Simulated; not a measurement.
# Zr3O: interstitial O

Aim: put interstitial O into a supercell of Zr3O (P6_322 host), relax it, and see where its spin, its levels and any extra charge sit.

The COD entry's cell or inner coordinates are ideal or old and differ from later refinements, so a difference from it is no clean test against experiment.

Method: DFT PBE, scalar-relativistic, plane waves, PAW.

## 1. The structure to begin with

It takes space group P6_322 (No. 182, hexagonal). The conventional cell has a = 5.617 Å, b = 5.617 Å, c = 5.185 Å, α = 90.00°, β = 90.00°, γ = 120.00°. Zr (site symmetry 2) is surrounded by 2 O at 2.28 Å. Around O (site symmetry 32) lie 6 Zr at 2.28 Å.

As a file:

```
CELL_PARAMETERS angstrom
11.23440 0.00000 0.00000
-5.61720 9.72928 0.00000
0.00000 0.00000 10.37000
ATOMIC_POSITIONS crystal
Zr 0.16665 0.00000 0.00000
Zr 0.16665 0.00000 0.50000
Zr 0.16665 0.50000 0.00000
Zr 0.16665 0.50000 0.50000
Zr 0.66665 0.00000 0.00000
Zr 0.66665 0.00000 0.50000
Zr 0.66665 0.50000 0.00000
Zr 0.66665 0.50000 0.50000
Zr 0.16665 0.16665 0.25000
Zr 0.16665 0.16665 0.75000
Zr 0.16665 0.66665 0.25000
Zr 0.16665 0.66665 0.75000
Zr 0.66665 0.16665 0.25000
Zr 0.66665 0.16665 0.75000
Zr 0.66665 0.66665 0.25000
Zr 0.66665 0.66665 0.75000
Zr 0.00000 0.16665 0.00000
Zr 0.00000 0.16665 0.50000
Zr 0.00000 0.66665 0.00000
Zr 0.00000 0.66665 0.50000
Zr 0.50000 0.16665 0.00000
Zr 0.50000 0.16665 0.50000
Zr 0.50000 0.66665 0.00000
Zr 0.50000 0.66665 0.50000
Zr 0.33335 0.00000 0.25000
Zr 0.33335 0.00000 0.75000
Zr 0.33335 0.50000 0.25000
Zr 0.33335 0.50000 0.75000
Zr 0.83335 0.00000 0.25000
Zr 0.83335 0.00000 0.75000
Zr 0.83335 0.50000 0.25000
Zr 0.83335 0.50000 0.75000
Zr 0.33335 0.33335 0.00000
Zr 0.33335 0.33335 0.50000
Zr 0.33335 0.83335 0.00000
Zr 0.33335 0.83335 0.50000
Zr 0.83335 0.33335 0.00000
Zr 0.83335 0.33335 0.50000
Zr 0.83335 0.83335 0.00000
Zr 0.83335 0.83335 0.50000
Zr 0.00000 0.33335 0.25000
Zr 0.00000 0.33335 0.75000
Zr 0.00000 0.83335 0.25000
Zr 0.00000 0.83335 0.75000
Zr 0.50000 0.33335 0.25000
Zr 0.50000 0.33335 0.75000
Zr 0.50000 0.83335 0.25000
Zr 0.50000 0.83335 0.75000
O 0.16667 0.33333 0.12500
O 0.16667 0.33333 0.62500
O 0.16667 0.83333 0.12500
O 0.16667 0.83333 0.62500
O 0.66667 0.33333 0.12500
O 0.66667 0.33333 0.62500
O 0.66667 0.83333 0.12500
O 0.66667 0.83333 0.62500
O 0.33333 0.16667 0.37500
O 0.33333 0.16667 0.87500
O 0.33333 0.66667 0.37500
O 0.33333 0.66667 0.87500
O 0.83333 0.16667 0.37500
O 0.83333 0.16667 0.87500
O 0.83333 0.66667 0.37500
O 0.83333 0.66667 0.87500
```

The runs take a perfect supercell of 64 atoms; the defect goes to fractional position (0.667, 0.333, 0.833).

## 2. The perfect supercell

Input file input.yaml:

```yaml
crystal:
  lattice:
    - [11.2344, 0.0, 0.0]
    - [-5.6172, 9.729276, 0.0]
    - [0.0, 0.0, 10.37]
  atoms:
    - { symbol: Zr, position: [0.16665, 0.0, 0.0] }
    - { symbol: Zr, position: [0.16665, 0.0, 0.5] }
    - { symbol: Zr, position: [0.16665, 0.5, 0.0] }
    - { symbol: Zr, position: [0.16665, 0.5, 0.5] }
    - { symbol: Zr, position: [0.66665, 0.0, 0.0] }
    - { symbol: Zr, position: [0.66665, 0.0, 0.5] }
    - { symbol: Zr, position: [0.66665, 0.5, 0.0] }
    - { symbol: Zr, position: [0.66665, 0.5, 0.5] }
    - { symbol: Zr, position: [0.16665, 0.16665, 0.25] }
    - { symbol: Zr, position: [0.16665, 0.16665, 0.75] }
    - { symbol: Zr, position: [0.16665, 0.66665, 0.25] }
    - { symbol: Zr, position: [0.16665, 0.66665, 0.75] }
    - { symbol: Zr, position: [0.66665, 0.16665, 0.25] }
    - { symbol: Zr, position: [0.66665, 0.16665, 0.75] }
    - { symbol: Zr, position: [0.66665, 0.66665, 0.25] }
    - { symbol: Zr, position: [0.66665, 0.66665, 0.75] }
    - { symbol: Zr, position: [0.0, 0.16665, 0.0] }
    - { symbol: Zr, position: [0.0, 0.16665, 0.5] }
    - { symbol: Zr, position: [0.0, 0.66665, 0.0] }
    - { symbol: Zr, position: [0.0, 0.66665, 0.5] }
    - { symbol: Zr, position: [0.5, 0.16665, 0.0] }
    - { symbol: Zr, position: [0.5, 0.16665, 0.5] }
    - { symbol: Zr, position: [0.5, 0.66665, 0.0] }
    - { symbol: Zr, position: [0.5, 0.66665, 0.5] }
    - { symbol: Zr, position: [0.33335, 0.0, 0.25] }
    - { symbol: Zr, position: [0.33335, 0.0, 0.75] }
    - { symbol: Zr, position: [0.33335, 0.5, 0.25] }
    - { symbol: Zr, position: [0.33335, 0.5, 0.75] }
    - { symbol: Zr, position: [0.83335, 0.0, 0.25] }
    - { symbol: Zr, position: [0.83335, 0.0, 0.75] }
    - { symbol: Zr, position: [0.83335, 0.5, 0.25] }
    - { symbol: Zr, position: [0.83335, 0.5, 0.75] }
    - { symbol: Zr, position: [0.33335, 0.33335, 0.0] }
    - { symbol: Zr, position: [0.33335, 0.33335, 0.5] }
    - { symbol: Zr, position: [0.33335, 0.83335, 0.0] }
    - { symbol: Zr, position: [0.33335, 0.83335, 0.5] }
    - { symbol: Zr, position: [0.83335, 0.33335, 0.0] }
    - { symbol: Zr, position: [0.83335, 0.33335, 0.5] }
    - { symbol: Zr, position: [0.83335, 0.83335, 0.0] }
    - { symbol: Zr, position: [0.83335, 0.83335, 0.5] }
    - { symbol: Zr, position: [0.0, 0.33335, 0.25] }
    - { symbol: Zr, position: [0.0, 0.33335, 0.75] }
    - { symbol: Zr, position: [0.0, 0.83335, 0.25] }
    - { symbol: Zr, position: [0.0, 0.83335, 0.75] }
    - { symbol: Zr, position: [0.5, 0.33335, 0.25] }
    - { symbol: Zr, position: [0.5, 0.33335, 0.75] }
    - { symbol: Zr, position: [0.5, 0.83335, 0.25] }
    - { symbol: Zr, position: [0.5, 0.83335, 0.75] }
    - { symbol: O, position: [0.166667, 0.333333, 0.125] }
    - { symbol: O, position: [0.166667, 0.333333, 0.625] }
    - { symbol: O, position: [0.166667, 0.833333, 0.125] }
    - { symbol: O, position: [0.166667, 0.833333, 0.625] }
    - { symbol: O, position: [0.666667, 0.333333, 0.125] }
    - { symbol: O, position: [0.666667, 0.333333, 0.625] }
    - { symbol: O, position: [0.666667, 0.833333, 0.125] }
    - { symbol: O, position: [0.666667, 0.833333, 0.625] }
    - { symbol: O, position: [0.333333, 0.166667, 0.375] }
    - { symbol: O, position: [0.333333, 0.166667, 0.875] }
    - { symbol: O, position: [0.333333, 0.666667, 0.375] }
    - { symbol: O, position: [0.333333, 0.666667, 0.875] }
    - { symbol: O, position: [0.833333, 0.166667, 0.375] }
    - { symbol: O, position: [0.833333, 0.166667, 0.875] }
    - { symbol: O, position: [0.833333, 0.666667, 0.375] }
    - { symbol: O, position: [0.833333, 0.666667, 0.875] }
basis:
  ecutwfc: 420
  fft_grid_basis: typed
kpoints:
  mp_grid: { grid: [3, 3, 1] }
hamiltonian:
  xc: pbe
  pseudopotentials: { kind: paw }
scf:
  occupations: { method: gaussian, width: 0.05 }
output:
  forces: true
  stress: false
  eigenvalues: true
  bader: false
  write_density: true
  volumetric_format: npy
```

The run is started by

```bash
> dft run input.yaml --threads 8 --pin off --max-ram 16384MiB --backend cpu --events-out ev --progress --plain --runs-dir out
```

What it wrote, shortened:

```text
Warning: the atoms were moved onto the symmetric positions of the space group found under crystal.symmetry.tolerance 1.0e-5 (fractional; no operation is sought that the atoms, as they stand in a round, miss by more than twice it, and no atom is moved by as much as it), and the run uses [...]
Warning: RAYON_NUM_THREADS=8 ignored (pool sized by the plan → 8); use --threads N
[...]
Pseudopotentials: kind: paw
Pseudopotential: Zr, paw, valence charge 12, recommended cutoff 420 eV (normal), Zr.paw
Pseudopotential: O, paw, valence charge 6, recommended cutoff 420 eV (normal), O.paw
Functional definition: PBE
[...]
Crystal: 64 atoms, lattice volume = 1133.468 Å³
Basis set: ecut = 420 eV, 22217 PW (Γ), exchange–correlation on 160×160×144 points (8 copies of the dense FFT grid, shifted against one another)
[...]
SCF iter   1: F=—  HF=-209951.097903 eV  |F-HF|=—  |Δ(HF+E_count)|=         —  Δρ=7.33e-3  dr2=8.36e-1  ethr=1.77e-3  ⟨swp⟩=6.3  Hψ=5044  notcnv=0
[...]
SCF iter   7: F=-209950.934145 eV  HF=-209950.934145 eV  |F-HF|=3.00e-9  |Δ(HF+E_count)|=   1.91e-8  Δρ=1.21e-6  dr2=1.12e-8  ethr=1.49e-11  ⟨swp⟩=8.7  Hψ=4122  notcnv=0
[...]
SCF converged after 7 iterations
Free energy (F): -209950.934145 eV
[...]
E sigma→0 (E₀):  -209950.913159 eV
Entropy (-TS):   -0.041971 eV (-0.656 meV/atom)
Fermi energy:    14.884990 eV
[...]
--- Forces (eV/Å), atoms counted from 1 ---
  atom   1  Zr     0.59866817    -0.00000000     0.00000000
  atom   2  Zr     0.59866817    -0.00000000     0.00000000
  atom   3  Zr     0.59866817    -0.00000000    -0.00000000
  atom   4  Zr     0.59866817    -0.00000000    -0.00000000
  atom   5  Zr     0.59866817    -0.00000000    -0.00000000
  atom   6  Zr     0.59866817    -0.00000000    -0.00000000
  atom   7  Zr     0.59866817    -0.00000000    -0.00000000
  atom   8  Zr     0.59866817    -0.00000000     0.00000000
[...]
--- Band table (eV) ---
[...]
```

Run time: 26 s. Hardware: 8 threads of Arm Neoverse V2, shared host; peak memory 5.4 GiB.

## 3. Relaxing the defect cell

Atoms within 3.2 Å of the site are nudged at random by about 0.03 Å, and the nearest get small starting moments, so that symmetry and spin can break.

Changes to input.yaml since step 2:

```diff
@@ -12,3 +12,3 @@
     - { symbol: Zr, position: [0.66665, 0.0, 0.5] }
-    - { symbol: Zr, position: [0.66665, 0.5, 0.0] }
+    - { symbol: Zr, position: [0.6723372022, 0.5044772685, -0.0043302665] }
     - { symbol: Zr, position: [0.66665, 0.5, 0.5] }
@@ -19,3 +19,3 @@
     - { symbol: Zr, position: [0.66665, 0.16665, 0.25] }
-    - { symbol: Zr, position: [0.66665, 0.16665, 0.75] }
+    - { symbol: Zr, position: [0.6651937498, 0.1641478251, 0.7497562091], spin: 0.5 }
     - { symbol: Zr, position: [0.66665, 0.66665, 0.25] }
@@ -26,3 +26,3 @@
     - { symbol: Zr, position: [0.0, 0.66665, 0.5] }
-    - { symbol: Zr, position: [0.5, 0.16665, 0.0] }
+    - { symbol: Zr, position: [0.5094792046, 0.1709278936, 0.0059143202] }
     - { symbol: Zr, position: [0.5, 0.16665, 0.5] }
@@ -37,3 +37,3 @@
     - { symbol: Zr, position: [0.83335, 0.5, 0.25] }
-    - { symbol: Zr, position: [0.83335, 0.5, 0.75] }
+    - { symbol: Zr, position: [0.8320777454, 0.4988717133, 0.7501111557], spin: 0.5 }
     - { symbol: Zr, position: [0.33335, 0.33335, 0.0] }
@@ -42,3 +42,3 @@
     - { symbol: Zr, position: [0.33335, 0.83335, 0.5] }
-    - { symbol: Zr, position: [0.83335, 0.33335, 0.0] }
+    - { symbol: Zr, position: [0.8337029129, 0.3322108964, 0.000723758] }
     - { symbol: Zr, position: [0.83335, 0.33335, 0.5] }
@@ -51,3 +51,3 @@
     - { symbol: Zr, position: [0.5, 0.33335, 0.25] }
-    - { symbol: Zr, position: [0.5, 0.33335, 0.75] }
+    - { symbol: Zr, position: [0.4988808534, 0.3325145521, 0.752844655], spin: 0.5 }
     - { symbol: Zr, position: [0.5, 0.83335, 0.25] }
@@ -58,4 +58,4 @@
     - { symbol: O, position: [0.166667, 0.833333, 0.625] }
-    - { symbol: O, position: [0.666667, 0.333333, 0.125] }
-    - { symbol: O, position: [0.666667, 0.333333, 0.625] }
+    - { symbol: O, position: [0.6649181452, 0.3357761953, 0.1251059788] }
+    - { symbol: O, position: [0.6653393573, 0.33499935, 0.6293635614], spin: 0.5 }
     - { symbol: O, position: [0.666667, 0.833333, 0.125] }
@@ -70,2 +70,5 @@
     - { symbol: O, position: [0.833333, 0.666667, 0.875] }
+    - { symbol: O, position: [0.6676722266, 0.3320390011, 0.8322592571], spin: 0.5 }
+magnetization:
+  spin_polarized: true
 basis:
@@ -83,5 +86,10 @@
   stress: false
-  eigenvalues: true
+  eigenvalues: false
   bader: false
-  write_density: true
+  write_density: false
   volumetric_format: npy
+  populations: true
+relax:
+  adjacent_minimum: "off"
+  max_steps: 30
+  f_tol: 0.05
```

The run is started by

```bash
> dft run input.yaml --threads 8 --pin off --max-ram 16384MiB --backend cpu --events-out ev --progress --plain --runs-dir out
```

What it wrote:

```text
settings of this run that can trade accuracy for cost: output.eigenvalues: false. Do not mix this run's numbers with those of runs without the same settings; the input reference describes each key
Warning: RAYON_NUM_THREADS=8 ignored (pool sized by the plan → 8); use --threads N
Engine: dft, aarch64-unknown-linux-gnu
[... 4 set-up lines as earlier in the session ...]
  parameter kappa = 0.804
  parameter beta = 0.06672455060314922
  exchange = pbe_x(kappa = kappa, mu = beta*pi^2/3)
  correlation = pbe_c(beta = beta)
Crystal: 65 atoms, lattice volume = 1133.468 Å³
Basis set: ecut = 420 eV, 22217 PW (Γ), exchange–correlation on 160×160×144 points (8 copies of the dense FFT grid, shifted against one another)
Bands: 409, of which v1, the nominal top of the filled ones, is band 339 counted from 1 (338 counted from 0)
Symmetry: 1 space group operations
Space group: P1 (ITA 1), of the structure as read, at distance tolerance 1.0e-4 Å
Magnetic group: BNS 1.1 (UNI 1), of the structure as read, at distance tolerance 1.0e-4 Å
k-points: 5 of 9 (time reversal used)
Non-local potential: Zr, projectors of the file, l = 0: 3, l = 1: 2, l = 2: 2, l = 3: 2
Non-local potential: O, projectors of the file, l = 0: 2, l = 1: 2, l = 2: 1
PAW form: soft (Blöchl's): semilocal exchange-correlation on the pseudo side does not see the compensation charge
PAW one-centre angular grid: Zr, 590 points (default); XC on 64 Gauss nodes
PAW one-centre angular grid: O, 110 points (default); XC on 64 Gauss nodes
Initial density: superposition of atomic densities (chi_scale 0.1, normalization cell, long waves kept (reshape's long-wave potential 0.52 eV rms))
Starting moments: Σ|m| = 2.5 μB on 5 of 65 sites
Initial wavefunctions: pseudopotential atomic-orbital guess
Functional: x = pbe(κ = 0.804, μ = 0.2195149727645171), c = pbe(β = 0.06672455060314922)
SCF iter   1: F=—  HF=-210600.379265 eV  |F-HF|=—  |Δ(HF+E_count)|=         —  Δρ=8.24e-2 (↑8.24e-2 ↓7.85e-2)  dr2=6.45e2  dr2_m=2.77e-1  M=0.665 μB ∫|m|=1.151 μB  β_m=0.30  ethr=3.10e-3  ⟨swp⟩=6.6  Hψ=16168  notcnv=0  defer=52
Mixer restart at iter 1: flushing history
preconditioner: auto → Kerker (q_TF=auto, 2.504 Å⁻¹)  [metal: Δε(μ)=0.012 eV  Ē_g=5.462 eV  σ=0.050 eV  W_gap=0.14  n_scr=302 (ndim 8)  ℏωp=18.9 eV  f_vac=0.000  D(μ)=41.19/eV (n_scr^D=326)]
spin=Collinear: Kerker preconditioning applied to the charge; magnetization (m = ρ↑ − ρ↓) channel mixes plain (no charge-response kernel on spin).
SCF iter   2: F=—  HF=-210538.768895 eV  |F-HF|=—  |Δ(HF+E_count)|=    6.16e1  Δρ=2.77e-2 (↑2.77e-2 ↓2.40e-2)  dr2=1.75e2  dr2_m=1.55e-1  M=0.764 μB ∫|m|=1.045 μB  β_m=0.37  ethr=3.10e-3  ⟨swp⟩=4.0  Hψ=7817  notcnv=0  defer=555
SCF iter   3: F=—  HF=-210521.737386 eV  |F-HF|=—  |Δ(HF+E_count)|=    1.70e1  Δρ=1.42e-2 (↑1.42e-2 ↓1.40e-2)  dr2=4.39e1  dr2_m=7.83e-2  M=0.462 μB ∫|m|=0.687 μB  β_m=0.55  ethr=3.10e-3  ⟨swp⟩=3.2  Hψ=7123  notcnv=0  defer=598
SCF iter   4: F=—  HF=-210519.060528 eV  |F-HF|=—  |Δ(HF+E_count)|=    2.68e0  Δρ=5.94e-3 (↑5.89e-3 ↓5.94e-3)  dr2=2.23e0  dr2_m=2.26e-3  M=0.118 μB ∫|m|=0.266 μB  β_m=0.60  ethr=3.10e-3  ⟨swp⟩=3.4  Hψ=7785  notcnv=0  defer=595
SCF iter   5: F=—  HF=-210519.030709 eV  |F-HF|=—  |Δ(HF+E_count)|=   2.98e-2  Δρ=2.51e-3 (↑2.34e-3 ↓2.51e-3)  dr2=6.26e-1  dr2_m=3.44e-4  M=0.050 μB ∫|m|=0.138 μB  β_m=0.70  ethr=3.28e-4  ⟨swp⟩=4.4  Hψ=6337  notcnv=0  defer=585
SCF iter   6: F=—  HF=-210518.927252 eV  |F-HF|=—  |Δ(HF+E_count)|=   1.03e-1  Δρ=8.78e-4 (↑8.65e-4 ↓8.78e-4)  dr2=5.77e-2  dr2_m=2.20e-5  M=0.017 μB ∫|m|=0.057 μB  β_m=0.72  ethr=9.24e-5  ⟨swp⟩=2.0  Hψ=5829  notcnv=0  defer=584
SCF iter   7: F=—  HF=-210518.948212 eV  |F-HF|=—  |Δ(HF+E_count)|=         —  Δρ=4.38e-4 (↑4.31e-4 ↓4.38e-4)  dr2=1.25e-2  dr2_m=5.99e-6  M=0.008 μB ∫|m|=0.029 μB  β_m=0.72  ethr=8.51e-6  ⟨swp⟩=2.0  Hψ=5562  notcnv=0  defer=584
[... 149 lines left out ...]
    - { symbol: Zr, position: [0.0008099800053179007, 0.8302050450269229, 0.2502621143735779] }
    - { symbol: Zr, position: [0.0008622245289968689, 0.8291327989587267, 0.7496629978584772] }
    - { symbol: Zr, position: [0.4990208546103344, 0.3305745521104313, 0.2490952321767536] }
    - { symbol: Zr, position: [0.4993952520370007, 0.3287579450793817, 0.7473260024578573] }
    - { symbol: Zr, position: [0.5001441573025716, 0.8295389296558419, 0.24967906822289707] }
    - { symbol: Zr, position: [0.5006568726703636, 0.8300314448307169, 0.7490405485581852] }
    - { symbol: O, position: [0.16686163473249854, 0.3332808964623253, 0.1253586331013887] }
    - { symbol: O, position: [0.16650961878585804, 0.33318554199548417, 0.6238207158282182] }
    - { symbol: O, position: [0.1663851698429249, 0.8330712595431731, 0.1253326569048075] }
    - { symbol: O, position: [0.16723607300538412, 0.8338633933696407, 0.6237449103765388] }
    - { symbol: O, position: [0.666975674823983, 0.33374460732384587, 0.1304315964641937] }
    - { symbol: O, position: [0.6664210708888829, 0.3334101478888719, 0.6182959504403523] }
    - { symbol: O, position: [0.6672001361371709, 0.8338411950722329, 0.12525416816118665] }
    - { symbol: O, position: [0.666838579133208, 0.8333486445882027, 0.6237373621531535] }
    - { symbol: O, position: [0.33310294467131085, 0.16657793367040485, 0.37431047571269543] }
    - { symbol: O, position: [0.3349069169309069, 0.16737983700687636, 0.8746707185930889] }
    - { symbol: O, position: [0.33344874615415815, 0.6667002653829348, 0.3743786440030222] }
    - { symbol: O, position: [0.3334881900141903, 0.6667562042215036, 0.8745939246796639] }
    - { symbol: O, position: [0.8337295762916076, 0.16648818219159614, 0.374643091182527] }
    - { symbol: O, position: [0.8324991659958361, 0.1675862263260019, 0.874280945724331] }
    - { symbol: O, position: [0.8336058081490274, 0.6671076462785247, 0.37476050947444295] }
    - { symbol: O, position: [0.8329263097175513, 0.6654063346719508, 0.8741570349228288] }
    - { symbol: O, position: [0.6669476015034249, 0.333150518008237, 0.8742471886895757] }
--- Löwdin populations: 65 sites ---
  site symbol       q [e]    m [muB]
     0     Zr     11.7348     0.0000
     1     Zr     11.7322    -0.0000
     2     Zr     11.7265    -0.0000
     3     Zr     11.7330    -0.0000
     4     Zr     11.7228    -0.0000
     5     Zr     11.7437     0.0000
     6     Zr     11.6123    -0.0000
     7     Zr     11.7273     0.0000
     8     Zr     11.7319    -0.0000
     9     Zr     11.7349    -0.0000
    10     Zr     11.7327     0.0000
    11     Zr     11.7267     0.0000
    12     Zr     11.7280     0.0000
    13     Zr     11.6109     0.0000
    14     Zr     11.7434    -0.0000
    15     Zr     11.7234    -0.0000
    16     Zr     11.7352     0.0000
    17     Zr     11.7316     0.0000
    18     Zr     11.7230    -0.0000
    19     Zr     11.7443     0.0000
    20     Zr     11.6119    -0.0000
    21     Zr     11.7275     0.0000
    22     Zr     11.7263    -0.0000
    23     Zr     11.7328     0.0000
    24     Zr     11.7441     0.0000
    25     Zr     11.7227     0.0000
    26     Zr     11.7327     0.0000
    27     Zr     11.7263     0.0000
    28     Zr     11.7313    -0.0000
    29     Zr     11.7350    -0.0000
    30     Zr     11.7272     0.0000
    31     Zr     11.6120     0.0000
    32     Zr     11.7234    -0.0000
    33     Zr     11.7436     0.0000
    34     Zr     11.7268    -0.0000
    35     Zr     11.7326     0.0000
    36     Zr     11.6110    -0.0000
    37     Zr     11.7280     0.0000
    38     Zr     11.7349     0.0000
    39     Zr     11.7322    -0.0000
    40     Zr     11.7435    -0.0000
    41     Zr     11.7226    -0.0000
    42     Zr     11.7321    -0.0000
    43     Zr     11.7348    -0.0000
    44     Zr     11.7275     0.0000
    45     Zr     11.6120     0.0000
    46     Zr     11.7332     0.0000
    47     Zr     11.7269     0.0000
    48      O      6.5373     0.0000
    49      O      6.5375    -0.0000
    50      O      6.5371     0.0000
    51      O      6.5371    -0.0000
    52      O      6.5529     0.0000
    53      O      6.5524    -0.0000
    54      O      6.5375     0.0000
    55      O      6.5372    -0.0000
    56      O      6.5401    -0.0000
    57      O      6.5472     0.0000
    58      O      6.5408    -0.0000
    59      O      6.5530     0.0000
    60      O      6.5404    -0.0000
    61      O      6.5476     0.0000
    62      O      6.5402    -0.0000
    63      O      6.5472     0.0000
    64      O      6.5969     0.0000
  spilling = 0.006377 (of n_electrons = 678.000000)
settings of this run that can trade accuracy for cost: output.eigenvalues: false. Do not mix this run's numbers with those of runs without the same settings; the input reference describes each key
```

Wall time 12 min (8 threads of Arm Neoverse V2, shared host); peak memory 9.1 GiB.

| step | energy from step 1 (eV) | largest force component (eV/Å) |
| --- | --- | --- |
| 1 | 0.000 | 5.911 |
| 2 | -1.784 | 2.655 |
| 3 | -2.136 | 0.461 |
| 4 | -2.159 | 0.042 |
| 5 | -2.159 | 0.042 |

(Continued in part 2 of 3.)
